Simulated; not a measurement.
# Zr₃O: an internal coordinate against the cell, part 2 of 4

A grid of calculations on Zr₃O (P6_322, No. 182; 8 atoms in the cell), to see where the energy is lowest and how it rises around there.

DFT PBE, scalar-relativistic, plane waves, PAW. Earlier steps stand in the parts before.

## 3. Full relaxation

The COD entry's cell or inner coordinates are ideal or old and differ from later refinements, so a difference from it is no clean test against experiment.

input.yaml reads:

```yaml
crystal:
  lattice:
    - [5.6172009101, 0.0, 0.0]
    - [-2.8086004551, 4.8646386863, 0.0]
    - [0.0, 0.0, 5.185]
  atoms:
    - { symbol: Zr, position: [0.3333, 0.0, 0.0] }
    - { symbol: Zr, position: [0.3333, 0.3333, 0.5] }
    - { symbol: Zr, position: [0.0, 0.3333, 0.0] }
    - { symbol: Zr, position: [0.6667, 0.0, 0.5] }
    - { symbol: Zr, position: [0.6667, 0.6667, 0.0] }
    - { symbol: Zr, position: [0.0, 0.6667, 0.5] }
    - { symbol: O, position: [0.3333333333, 0.6666666667, 0.25] }
    - { symbol: O, position: [0.6666666667, 0.3333333333, 0.75] }
basis:
  ecutwfc: 520.0
kpoints:
  mp_grid: { grid: [9, 9, 8] }
hamiltonian:
  xc: pbe
  pseudopotentials: { kind: paw, paw: { folder: soft_1 } }
scf:
  occupations: { method: gaussian, width: 0.1 }
output:
  forces: true
  stress: true
  eigenvalues: true
  write_density: true
  write_potential: true
  elf: true
  volumetric_format: npy
relax:
  adjacent_minimum: "off"
  f_tol: 0.005
  max_steps: 80
  cell: { stress_tol: 0.05 }
```

Command:

```console
$ dft run input.yaml --threads 4 --pin off --max-ram 8192MiB --backend cpu --events-out ev --progress --plain --runs-dir out
```

What it wrote:

```text
Warning: RAYON_NUM_THREADS=4 ignored (pool sized by the plan → 4); use --threads N
Engine: dft, aarch64-unknown-linux-gnu
Pseudopotentials: kind: paw
Pseudopotential: Zr, paw, valence charge 12, recommended cutoff 420 eV (normal), <dir>
Pseudopotential: O, paw, valence charge 6, recommended cutoff 420 eV (normal), <dir>
Functional definition: PBE
  parameter kappa = 0.804
  parameter beta = 0.06672455060314922
  exchange = pbe_x(kappa = kappa, mu = beta*pi^2/3)
  correlation = pbe_c(beta = beta)
Crystal: 8 atoms, lattice volume = 141.684 Å³
Basis set: ecut = 520 eV, 3823 PW (Γ), exchange–correlation on 90×90×80 points (8 copies of the dense FFT grid, shifted against one another)
Bands: 51, of which v1, the nominal top of the filled ones, is band 42 counted from 1 (41 counted from 0)
Symmetry: 12 space group operations
Space group: P6322 (ITA 182), of the structure as read, at distance tolerance 5.2e-5 Å
k-points: 60 of 648 (time reversal used)
Non-local potential: Zr, projectors of the file, l = 0: 3, l = 1: 2, l = 2: 2, l = 3: 1
Non-local potential: O, projectors of the file, l = 0: 2, l = 1: 2, l = 2: 1
PAW form: soft (Blöchl's): semilocal exchange-correlation on the pseudo side does not see the compensation charge
PAW one-centre angular grid: Zr, 590 points (default); XC on 64 Gauss nodes
PAW one-centre angular grid: O, 110 points (default); XC on 64 Gauss nodes
Initial density: superposition of atomic densities (chi_scale 0.1, normalization cell, long waves kept (reshape's long-wave potential 0.05 eV rms))
Initial wavefunctions: pseudopotential atomic-orbital guess
Functional: x = pbe(κ = 0.804, μ = 0.2195149727645171), c = pbe(β = 0.06672455060314922)
SCF iter   1: F=—  HF=-26252.598917 eV  |F-HF|=—  |Δ(HF+E_count)|=         —  Δρ=1.55e-1  dr2=4.68e1  ethr=3.10e-3  ⟨swp⟩=7.2  Hψ=12416  notcnv=0
preconditioner: auto → Kerker (q_TF=auto, 2.501 Å⁻¹)  [metal: Δε(μ)=0.006 eV  Ē_g=5.372 eV  σ=0.100 eV  W_gap=0.04  n_scr=28 (ndim 8)  ℏωp=18.7 eV  f_vac=0.000  D(μ)=4.47/eV (n_scr^D=26)]
SCF iter   2: F=—  HF=-26245.156674 eV  |F-HF|=—  |Δ(HF+E_count)|=    7.44e0  Δρ=5.65e-2  dr2=4.03e0  ethr=3.10e-3  ⟨swp⟩=4.3  Hψ=7814  notcnv=0  defer=121
SCF iter   3: F=—  HF=-26244.647262 eV  |F-HF|=—  |Δ(HF+E_count)|=   5.09e-1  Δρ=2.32e-2  dr2=1.73e0  ethr=3.10e-3  ⟨swp⟩=2.1  Hψ=5030  notcnv=0  defer=139
SCF iter   4: F=—  HF=-26244.226654 eV  |F-HF|=—  |Δ(HF+E_count)|=   4.21e-1  Δρ=7.71e-3  dr2=2.54e-1  ethr=2.06e-3  ⟨swp⟩=2.6  Hψ=4314  notcnv=0  defer=137
SCF iter   5: F=—  HF=-26244.163917 eV  |F-HF|=—  |Δ(HF+E_count)|=   6.27e-2  Δρ=2.32e-3  dr2=1.28e-2  ethr=3.02e-4  ⟨swp⟩=2.0  Hψ=4441  notcnv=0  defer=138
SCF iter   6: F=—  HF=-26244.161644 eV  |F-HF|=—  |Δ(HF+E_count)|=   2.27e-3  Δρ=4.07e-4  dr2=1.44e-4  ethr=1.52e-5  ⟨swp⟩=2.1  Hψ=4301  notcnv=0  defer=132
SCF iter   7: F=—  HF=-26244.161664 eV  |F-HF|=—  |Δ(HF+E_count)|=   2.00e-5  Δρ=6.24e-5  dr2=6.54e-6  ethr=1.72e-7  ⟨swp⟩=2.2  Hψ=5211  notcnv=0  defer=132
SCF iter   8: F=—  HF=-26244.161513 eV  |F-HF|=—  |Δ(HF+E_count)|=   1.51e-4  Δρ=1.09e-5  dr2=1.46e-7  ethr=7.79e-9  ⟨swp⟩=2.0  Hψ=5159  notcnv=0  defer=132
SCF iter   9: F=-26244.161513 eV  HF=-26244.161513 eV  |F-HF|=2.77e-9  |Δ(HF+E_count)|=   1.90e-8  Δρ=2.39e-6  dr2=8.06e-9  ethr=1.19e-10  ⟨swp⟩=18.2  Hψ=22758  notcnv=0
SCF 1 converged in 9 iterations: F = -26244.161513 eV  dr2 = 8.06e-9
relax step   1: F+E_penalty+E_count = -26244.16151313 eV  Δ(F+E_penalty+E_count) = +0.000e0 eV  max|allowed force component| = 4.684e-1 eV/Å  Δτ_max = 0.0000 Å  P = +1.913 GPa  Ω = 141.684 Å³  (9 SCF iters, dr2 threshold 1.00e-7 eV, accepted)
Crystal: 8 atoms, lattice volume = 156.590 Å³
Basis set: ecut = 520 eV, 4219 PW (Γ), exchange–correlation on 90×90×80 points (8 copies of the dense FFT grid, shifted against one another)
Initial density: handed on by an earlier stage of this run
Initial wavefunctions: those handed on with the density
iter 1 solved again at ethr=2.89e-3 eV; its pass at ethr=3.10e-3 eV (dr2=2.43e0 eV) is discarded
SCF iter   1: F=—  HF=-26243.990828 eV  |F-HF|=—  |Δ(HF+E_count)|=         —  Δρ=2.19e-2  dr2=2.44e0  ethr=2.89e-3  ⟨swp⟩=1.0  Hψ=16432  notcnv=0
preconditioner: auto → Kerker (q_TF=auto, 2.459 Å⁻¹)  [metal: Δε(μ)=0.003 eV  Ē_g=4.938 eV  σ=0.100 eV  W_gap=0.02  n_scr=40 (ndim 8)  ℏωp=16.8 eV  f_vac=0.000  D(μ)=5.30/eV (n_scr^D=40)]
SCF iter   2: F=—  HF=-26243.641298 eV  |F-HF|=—  |Δ(HF+E_count)|=   3.50e-1  Δρ=1.28e-2  dr2=1.05e0  ethr=2.89e-3  ⟨swp⟩=2.0  Hψ=3321  notcnv=0
SCF iter   3: F=—  HF=-26243.404201 eV  |F-HF|=—  |Δ(HF+E_count)|=   2.37e-1  Δρ=9.36e-3  dr2=1.74e-1  ethr=1.25e-3  ⟨swp⟩=3.0  Hψ=4714  notcnv=0  defer=144
SCF iter   4: F=—  HF=-26243.367502 eV  |F-HF|=—  |Δ(HF+E_count)|=   3.67e-2  Δρ=2.23e-3  dr2=5.05e-3  ethr=2.07e-4  ⟨swp⟩=2.0  Hψ=4364  notcnv=0  defer=144
SCF iter   5: F=—  HF=-26243.367076 eV  |F-HF|=—  |Δ(HF+E_count)|=   4.26e-4  Δρ=3.35e-4  dr2=2.75e-4  ethr=6.01e-6  ⟨swp⟩=3.0  Hψ=5903  notcnv=0  defer=144
SCF iter   6: F=—  HF=-26243.366820 eV  |F-HF|=—  |Δ(HF+E_count)|=   2.56e-4  Δρ=7.85e-5  dr2=1.22e-5  ethr=3.28e-7  ⟨swp⟩=2.0  Hψ=3891  notcnv=0  defer=144
SCF iter   7: F=-26243.366821 eV  HF=-26243.366821 eV  |F-HF|=6.62e-10  |Δ(HF+E_count)|=   8.47e-7  Δρ=1.68e-5  dr2=4.47e-7  ethr=9.52e-10  ⟨swp⟩=16.4  Hψ=24651  notcnv=0
SCF 2 converged in 7 iterations: F = -26243.366821 eV  dr2 = 4.47e-7
relax step   2: F+E_penalty+E_count = -26243.36682056 eV  Δ(F+E_penalty+E_count) = +7.947e-1 eV  max|allowed force component| = 9.866e-1 eV/Å  Δτ_max = 0.1950 Å  P = -5.101 GPa  Ω = 156.590 Å³  energy of the carried Pulay correction = -5.347e-4 eV  (7 SCF iters, dr2 threshold 8.00e-7 eV, rejected (line search))
Crystal: 8 atoms, lattice volume = 145.636 Å³
Basis set: ecut = 520 eV, 3931 PW (Γ), exchange–correlation on 90×90×80 points (8 copies of the dense FFT grid, shifted against one another)
iter 1 solved again at ethr=1.18e-3 eV; its pass at ethr=3.10e-3 eV (dr2=9.94e-1 eV) is discarded
SCF iter   1: F=—  HF=-26244.457764 eV  |F-HF|=—  |Δ(HF+E_count)|=         —  Δρ=1.55e-2  dr2=1.00e0  ethr=1.18e-3  ⟨swp⟩=1.0  Hψ=15738  notcnv=0
preconditioner: auto → Kerker (q_TF=auto, 2.489 Å⁻¹)  [metal: Δε(μ)=0.019 eV  Ē_g=4.747 eV  σ=0.100 eV  W_gap=0.11  n_scr=28 (ndim 8)  ℏωp=17.4 eV  f_vac=0.000  D(μ)=6.48/eV (n_scr^D=70)]
SCF iter   2: F=—  HF=-26244.308250 eV  |F-HF|=—  |Δ(HF+E_count)|=   1.50e-1  Δρ=8.89e-3  dr2=4.09e-1  ethr=1.18e-3  ⟨swp⟩=2.0  Hψ=3589  notcnv=0
SCF iter   3: F=—  HF=-26244.214911 eV  |F-HF|=—  |Δ(HF+E_count)|=   9.33e-2  Δρ=6.33e-3  dr2=8.30e-2  ethr=4.87e-4  ⟨swp⟩=2.2  Hψ=4597  notcnv=0  defer=145
SCF iter   4: F=—  HF=-26244.196804 eV  |F-HF|=—  |Δ(HF+E_count)|=   1.81e-2  Δρ=1.41e-3  dr2=2.01e-3  ethr=9.88e-5  ⟨swp⟩=2.0  Hψ=4118  notcnv=0  defer=145
SCF iter   5: F=—  HF=-26244.196493 eV  |F-HF|=—  |Δ(HF+E_count)|=   3.11e-4  Δρ=1.92e-4  dr2=5.79e-5  ethr=2.39e-6  ⟨swp⟩=3.0  Hψ=5526  notcnv=0  defer=145
SCF iter   6: F=—  HF=-26244.196486 eV  |F-HF|=—  |Δ(HF+E_count)|=   6.77e-6  Δρ=4.66e-5  dr2=3.86e-6  ethr=6.89e-8  ⟨swp⟩=2.0  Hψ=3891  notcnv=0  defer=145
SCF iter   7: F=—  HF=-26244.196333 eV  |F-HF|=—  |Δ(HF+E_count)|=   1.54e-4  Δρ=8.86e-6  dr2=8.94e-8  ethr=4.60e-9  ⟨swp⟩=2.1  Hψ=5039  notcnv=0  defer=145
SCF iter   8: F=—  HF=-26244.196333 eV  |F-HF|=—  |Δ(HF+E_count)|=   1.39e-8  Δρ=1.56e-6  dr2=2.54e-9  ethr=1.06e-10  ⟨swp⟩=2.5  Hψ=4799  notcnv=0  defer=145
SCF iter   9: F=—  HF=-26244.196333 eV  |F-HF|=—  |Δ(HF+E_count)|=  9.13e-10  Δρ=3.09e-7  dr2=1.18e-10  ethr=3.03e-12  ⟨swp⟩=2.7  Hψ=5372  notcnv=0  defer=145
SCF iter  10: F=-26244.196333 eV  HF=-26244.196333 eV  |F-HF|=7.28e-12  |Δ(HF+E_count)|=  2.91e-11  Δρ=5.03e-8  dr2=2.67e-12  ethr=1.00e-12  ⟨swp⟩=12.5  Hψ=14797  notcnv=0
SCF 3 converged in 10 iterations: F = -26244.196333 eV  dr2 = 2.67e-12
relax step   3: F+E_penalty+E_count = -26244.19633271 eV  Δ(F+E_penalty+E_count) = -3.482e-2 eV  max|allowed force component| = 3.075e-1 eV/Å  Δτ_max = 0.0602 Å  P = -0.638 GPa  Ω = 145.636 Å³  energy of the carried Pulay correction = -1.472e-4 eV  (10 SCF iters, accepted)
[... 11 lines left out ...]
relax step   4: F+E_penalty+E_count = -26244.22364001 eV  Δ(F+E_penalty+E_count) = -2.731e-2 eV  max|allowed force component| = 1.096e-2 eV/Å  Δτ_max = 0.0265 Å  P = +0.002 GPa  Ω = 144.266 Å³  energy of the carried Pulay correction = -9.662e-5 eV  (6 SCF iters, dr2 threshold 8.00e-7 eV, accepted)
[... 9 lines left out ...]
relax step   5: F+E_penalty+E_count = -26244.22366533 eV  Δ(F+E_penalty+E_count) = -2.532e-5 eV  max|allowed force component| = 3.456e-4 eV/Å  Δτ_max = 0.0008 Å  P = -0.002 GPa  Ω = 144.288 Å³  energy of the carried Pulay correction = -9.745e-5 eV  (5 SCF iters, dr2 threshold 7.50e-9 eV, accepted)
Initial wavefunctions: pseudopotential atomic-orbital guess (no wavefunctions were taken with the density)
iter 1 solved again at ethr=4.82e-7 eV; its pass at ethr=3.10e-3 eV (dr2=4.04e-4 eV) is discarded
SCF iter   1: F=—  HF=-26244.223922 eV  |F-HF|=—  |Δ(HF+E_count)|=         —  Δρ=1.81e-5  dr2=2.07e-8  ethr=4.82e-7  ⟨swp⟩=3.4  Hψ=19881  notcnv=0
eigensolver tolerance schedule: the retry pair's looser diagonalisation over-reported the residual by 19539.12 of it (diagonalisation noise at an unbounded share of the residual, at the tolerance the schedule requests for it); recorded, not acted on — ethr = c·dr2/N_el stays at c = 1.0e-1
preconditioner: auto → Kerker (q_TF=auto, 2.493 Å⁻¹)  [metal: Δε(μ)=0.003 eV  Ē_g=4.850 eV  σ=0.100 eV  W_gap=0.02  n_scr=28 (ndim 8)  ℏωp=17.5 eV  f_vac=0.000  D(μ)=6.12/eV (n_scr^D=58)]
SCF iter   2: F=—  HF=-26244.223759 eV  |F-HF|=—  |Δ(HF+E_count)|=   1.63e-4  Δρ=9.30e-6  dr2=6.66e-9  ethr=2.46e-11  ⟨swp⟩=2.8  Hψ=7164  notcnv=0
SCF iter   3: F=—  HF=-26244.223760 eV  |F-HF|=—  |Δ(HF+E_count)|=   3.31e-7  Δρ=5.68e-7  dr2=3.45e-10  ethr=7.93e-12  ⟨swp⟩=2.7  Hψ=5542  notcnv=0
SCF iter   4: F=—  HF=-26244.223760 eV  |F-HF|=—  |Δ(HF+E_count)|=  1.24e-10  Δρ=2.75e-7  dr2=8.17e-11  ethr=1.00e-12  ⟨swp⟩=9.2  Hψ=14691  notcnv=0
SCF iter   5: F=-26244.223760 eV  HF=-26244.223760 eV  |F-HF|=3.64e-12  |Δ(HF+E_count)|=  1.06e-10  Δρ=1.45e-7  dr2=2.58e-11  ethr=1.00e-12  ⟨swp⟩=5.2  Hψ=12058  notcnv=0
SCF 6 converged in 5 iterations: F = -26244.223760 eV  dr2 = 2.58e-11
relax step   6: F+E_penalty+E_count = -26244.22375974 eV  Δ(F+E_penalty+E_count) = -9.441e-5 eV  max|allowed force component| = 3.347e-4 eV/Å  Δτ_max = 0.0000 Å  P = -0.003 GPa  Ω = 144.288 Å³  stress off target by 3.09e-3 GPa  SCF on the basis re-selected at this cell (its energy is not comparable with the rows above)  (5 SCF iters)
basis re-selected at this cell: Δ(F+E_penalty+E_count) = -9.441e-5 eV, ΔP = -0.001 GPa vs the last step (what re-selecting the basis moved, of the pressure what is left beyond the Pulay correction that the steps carried, after the strain that the cell walked since its last selection, with what the two solves' SCF thresholds leave and, on support functions, any second-order correction that the steps lacked; it is no measure of the basis error at this ecutwfc). This SCF's stress stands 3.09e-3 GPa from its target on what of the cell is left free (relax.cell.stress_tol is 5.00e-2 GPa) and its largest allowed force component is 3.35e-4 eV/Å (relax.f_tol is 5.00e-3 eV/Å): within both
SCF converged after 5 iterations
Free energy (F): -26244.223760 eV
Harris-Foulkes:  -26244.223760 eV  (|F-HF|=3.64e-12)
Internal energy: -26244.193167 eV  (E = F + TS)
E sigma→0 (E₀):  -26244.208463 eV
Entropy (-TS):   -0.030593 eV (-3.824 meV/atom)
Fermi energy:    14.604291 eV
--- Per-component energies (eV) ---
  E_band       = -514.730801
  E_kinetic    = 2237.014901
  E_local      = -4240.800815  (includes V_loc(G=0)·N_el)
  E_nonlocal   = 551.021763
  E_hartree    = 1436.261685
  E_xc         = -1073.976829
  E_vxc        = -1283.246682  (∫ρ·V_xc dr)
  E_paw        = -18107.949550  (= ΣΔE_a)
  E_vpaw       = -651.243636  (= ΣTr[D̂ρ^β])
  E_aug_tail   = 0.000345  (compensation charges beyond the density's cutoff)
  E_ewald      = -7045.764666
  E_smearing   = -0.030593  (= −TS)
  E_closure    = 0.000000  (closes the sum)
  Σ components = -26244.223760   (vs F -26244.223760, Δ=0.00e0)
--- Forces (eV/Å), atoms counted from 1 ---
  atom   1  Zr     0.00033472     0.00000000    -0.00000000
  atom   2  Zr     0.00016736     0.00028987     0.00000000
  atom   3  Zr    -0.00016736     0.00028987    -0.00000000
  atom   4  Zr    -0.00033472    -0.00000000     0.00000000
  atom   5  Zr    -0.00016736    -0.00028987    -0.00000000
  atom   6  Zr     0.00016736    -0.00028987     0.00000000
  atom   7  O      0.00000000    -0.00000000    -0.00000000
  atom   8  O     -0.00000000     0.00000000     0.00000000
  max |Σ_I F_I| component: 2.72e-17 eV/Å
--- Stress (GPa, compression-positive) ---
       -0.003093      -0.000000      -0.000000
       -0.000000      -0.003093      -0.000000
        0.000000      -0.000000      -0.001764
  P = ⅓ Tr σ = -0.0026 GPa (-0.026 kbar)
--- Band table (eV; the first three rows and the last of 60) ---
  k-point 0: bands = ["-34.3072", "-34.1646", "-34.1517", "-34.1517", "-34.1392", "-34.1392", "-13.2992", "-12.5867", "-12.5480", "-12.4513", "-12.4513", "-12.4365", "-12.4365", "-12.3809", "-12.2554", "-12.2554", "-12.2003", "-12.2003", "-12.1681", "-11.9702", "-11.9702", "-11.8588", "-11.8588", "-11.8587", "-5.9494", "-5.0416", "7.4654", "7.9177", "7.9177", "8.0829", "8.0829", "8.4410", "10.0034", "12.9483", "13.1519", "13.2109", "13.2585", "13.2585", "13.6378", "13.6378", "14.7220", "15.2700", "15.2700", "15.3662", "15.4469", "15.4469", "15.9218", "15.9218", "16.4867", "16.4867", "17.1056"]
  k-point 1: bands = ["-34.3019", "-34.1701", "-34.1519", "-34.1506", "-34.1404", "-34.1390", "-13.2651", "-12.5662", "-12.5606", "-12.5489", "-12.5353", "-12.3977", "-12.3933", "-12.3799", "-12.3124", "-12.2333", "-12.1808", "-12.1526", "-12.1174", "-11.9641", "-11.9639", "-11.8970", "-11.8651", "-11.8599", "-5.9079", "-5.0705", "7.4894", "7.6645", "7.7941", "8.1675", "8.3475", "8.3655", "10.1765", "12.9168", "13.1791", "13.2404", "13.2621", "13.4404", "13.5254", "13.8105", "14.6576", "15.0764", "15.1554", "15.1784", "15.2820", "15.5410", "15.9436", "16.0996", "16.6331", "16.6746", "17.1193"]
  k-point 2: bands = ["-34.2866", "-34.1858", "-34.1511", "-34.1486", "-34.1423", "-34.1397", "-13.1678", "-12.6505", "-12.6287", "-12.5830", "-12.5061", "-12.4487", "-12.4427", "-12.4161", "-12.2247", "-12.2165", "-12.1813", "-12.0611", "-12.0447", "-11.9998", "-11.9463", "-11.9456", "-11.8776", "-11.8678", "-5.7933", "-5.1549", "7.4491", "7.5356", "7.5605", "8.1959", "8.3807", "8.5390", "10.6300", "12.8297", "13.1933", "13.3944", "13.4074", "13.4573", "13.7100", "14.0382", "14.5084", "14.7909", "14.9354", "14.9903", "15.0633", "15.2434", "15.9563", "16.5040", "16.7204", "16.8226", "17.1103"]
  k-point 59: bands = ["-34.1824", "-34.1824", "-34.1778", "-34.1778", "-34.1677", "-34.1677", "-13.0062", "-13.0062", "-12.5708", "-12.5708", "-12.5262", "-12.5262", "-12.2753", "-12.2753", "-12.1635", "-12.1635", "-12.0511", "-12.0511", "-12.0151", "-12.0151", "-12.0047", "-12.0047", "-11.9914", "-11.9914", "-5.4763", "-5.4763", "7.8217", "7.8217", "7.8897", "7.8897", "8.1122", "8.1122", "12.2477", "12.2477", "12.5903", "12.5903", "13.6152", "13.6152", "13.6800", "13.6800", "13.9855", "13.9855", "14.8161", "14.8161", "15.7827", "15.7827", "16.5350", "16.5350", "16.7185", "16.7185", "17.6810"]
--- Relaxed structure (5 steps of the walk, 4 accepted, 1 SCFs on fresh bases) ---
  F+E_penalty+E_count = -26244.22375974 eV   max|allowed force component| = 3.347e-4 eV/Å   (the final SCF, on the basis selected at the relaxed cell)
  cell:  # Å, volume = 144.2884 Å³
    - [5.651707599611801, 2.904500241064316e-11, 2.7668954166331636e-34]
    - [-2.8258537998310542, 4.894522356010868, -1.3834477083288962e-34]
    - [2.554003847264715e-34, -1.0666017738138794e-86, 5.216046174427275]
  atoms:
    - { symbol: Zr, position: [0.3394476482782916, -1.4864349597757867e-18, -1.3929097958441922e-35] }
    - { symbol: Zr, position: [0.33944764827829155, 0.33944764827829155, 0.5] }
    - { symbol: Zr, position: [2.7755575615628914e-17, 0.3394476482782916, 1.0833742856565935e-35] }
    - { symbol: Zr, position: [0.6605523517217082, -4.748574869097396e-19, 0.5] }
    - { symbol: Zr, position: [0.6605523517217083, 0.6605523517217085, -1.547677550937994e-36] }
    - { symbol: Zr, position: [-2.2594975078262754e-35, 0.6605523517217083, 0.5] }
    - { symbol: O, position: [0.33333333333333326, 0.6666666666666666, 0.25] }
    - { symbol: O, position: [0.6666666666666665, 0.3333333333333333, 0.7500000000000001] }
```

It took 1.7 min on 4 threads of Arm Neoverse V1, shared host; peak memory 0.8 GiB.

The steps of the relaxation:

| step | energy from step 1 (eV/cell) | largest force component (eV/Å) | pressure (GPa) | volume (Å³) |
| --- | --- | --- | --- | --- |
| 1 | 0.0000 | 0.4684 | 1.91 | 141.68 |
| 2 | 0.7947 | 0.9866 | -5.10 | 156.59 |
| 3 | -0.0348 | 0.3075 | -0.64 | 145.64 |
| 4 | -0.0621 | 0.0110 | 0.00 | 144.27 |
| 5 | -0.0622 | 0.0003 | 0.00 | 144.29 |
| 6 | -0.0622 | 0.0003 | 0.00 | 144.29 |

Step 1 is the start. Step 6 repeats the geometry before it on a plane-wave basis chosen anew for that cell, so its energy need not be comparable with the rows above. Step 2 was tried and not accepted.

|  | before | after | change |
| --- | --- | --- | --- |
| a (Å) | 5.617 | 5.652 | +0.6 % |
| b (Å) | 5.617 | 5.652 | +0.6 % |
| c (Å) | 5.185 | 5.216 | +0.6 % |
| volume (Å³/atom) | 17.71 | 18.04 | +1.8 % |
| shortest distance (Å) | 2.277 | 2.277 | 0.0 % |
| space group (0.01 Å) | P6_322 | P6_322 | same |

The run keeps the 12 symmetry operations of the start, so it could not have lowered the symmetry.

Density in a lattice plane of the grid's cell (edges 5.65 and 5.22 Å, at 0.333 of the third edge), which holds Zr and O.

Values in e/Å³, 12 rows by 12 columns:
```
3.93 2.47 0.50 0.20 0.18 0.17 0.20 0.40 0.61 0.42 0.59 2.71
1.17 0.64 0.23 0.18 0.17 0.17 0.35 1.62 3.71 1.66 0.42 0.68
0.23 0.20 0.18 0.20 0.23 0.20 0.49 3.24 7.90 3.28 0.47 0.20
0.17 0.18 0.22 0.58 1.05 0.62 0.43 1.59 3.60 1.59 0.33 0.17
0.18 0.20 0.49 2.45 3.88 2.72 0.61 0.41 0.60 0.39 0.20 0.17
0.19 0.21 0.74 3.59 3.84 3.88 0.90 0.18 0.17 0.16 0.17 0.19
0.18 0.18 0.45 2.46 3.88 2.69 0.57 0.15 0.13 0.14 0.17 0.19
0.17 0.16 0.18 0.55 1.05 0.63 0.23 0.14 0.13 0.14 0.16 0.18
0.23 0.18 0.14 0.18 0.23 0.21 0.16 0.14 0.13 0.14 0.16 0.21
1.17 0.61 0.19 0.16 0.17 0.18 0.16 0.14 0.13 0.14 0.23 0.69
3.93 2.48 0.46 0.18 0.18 0.19 0.17 0.14 0.13 0.15 0.55 2.68
3.63 3.61 0.77 0.21 0.19 0.19 0.17 0.16 0.16 0.18 0.89 3.85
```
Columns run along the first of these edges and rows up along the second, over one cell in 12 and 12 even steps from the bottom left corner. Atoms in the plane (fractional): Zr at (0.34, 0.50), Zr at (0.00, 0.00), O at (0.67, 0.75).

ELF in the same plane.

Values, 12 rows by 12 columns:
```
0.69 0.73 0.30 0.44 0.70 0.37 0.17 0.44 0.64 0.37 0.24 0.76
0.60 0.37 0.18 0.49 0.57 0.28 0.40 0.79 0.75 0.79 0.23 0.34
0.23 0.26 0.26 0.25 0.22 0.13 0.50 0.78 0.36 0.76 0.51 0.14
0.59 0.50 0.17 0.36 0.62 0.33 0.24 0.80 0.77 0.80 0.40 0.29
0.71 0.45 0.30 0.74 0.70 0.77 0.25 0.39 0.64 0.45 0.17 0.38
0.72 0.38 0.44 0.72 0.20 0.73 0.47 0.11 0.19 0.14 0.17 0.46
0.71 0.36 0.26 0.76 0.70 0.76 0.35 0.17 0.29 0.26 0.33 0.57
0.60 0.34 0.09 0.33 0.62 0.40 0.17 0.39 0.54 0.49 0.51 0.59
0.23 0.16 0.12 0.15 0.22 0.27 0.39 0.56 0.62 0.56 0.39 0.27
0.60 0.35 0.10 0.34 0.57 0.58 0.50 0.49 0.53 0.39 0.18 0.41
0.69 0.74 0.26 0.36 0.70 0.57 0.33 0.26 0.29 0.17 0.34 0.75
0.11 0.71 0.44 0.38 0.71 0.46 0.17 0.13 0.18 0.10 0.48 0.70
```
Columns run along the first of these edges and rows up along the second, over one cell in 12 and 12 even steps from the bottom left corner. Atoms in the plane (fractional): Zr at (0.34, 0.50), Zr at (0.00, 0.00), O at (0.67, 0.75).

Both are smooth fields of the valence electrons: close to the nuclei they are not physical.

The highest ELF values outside the cores: 0.81 in the shell around O, 0.6 Å from O; 0.72 between the atoms, 1.9 Å from Zr.

(Continued in part 3 of 4.)
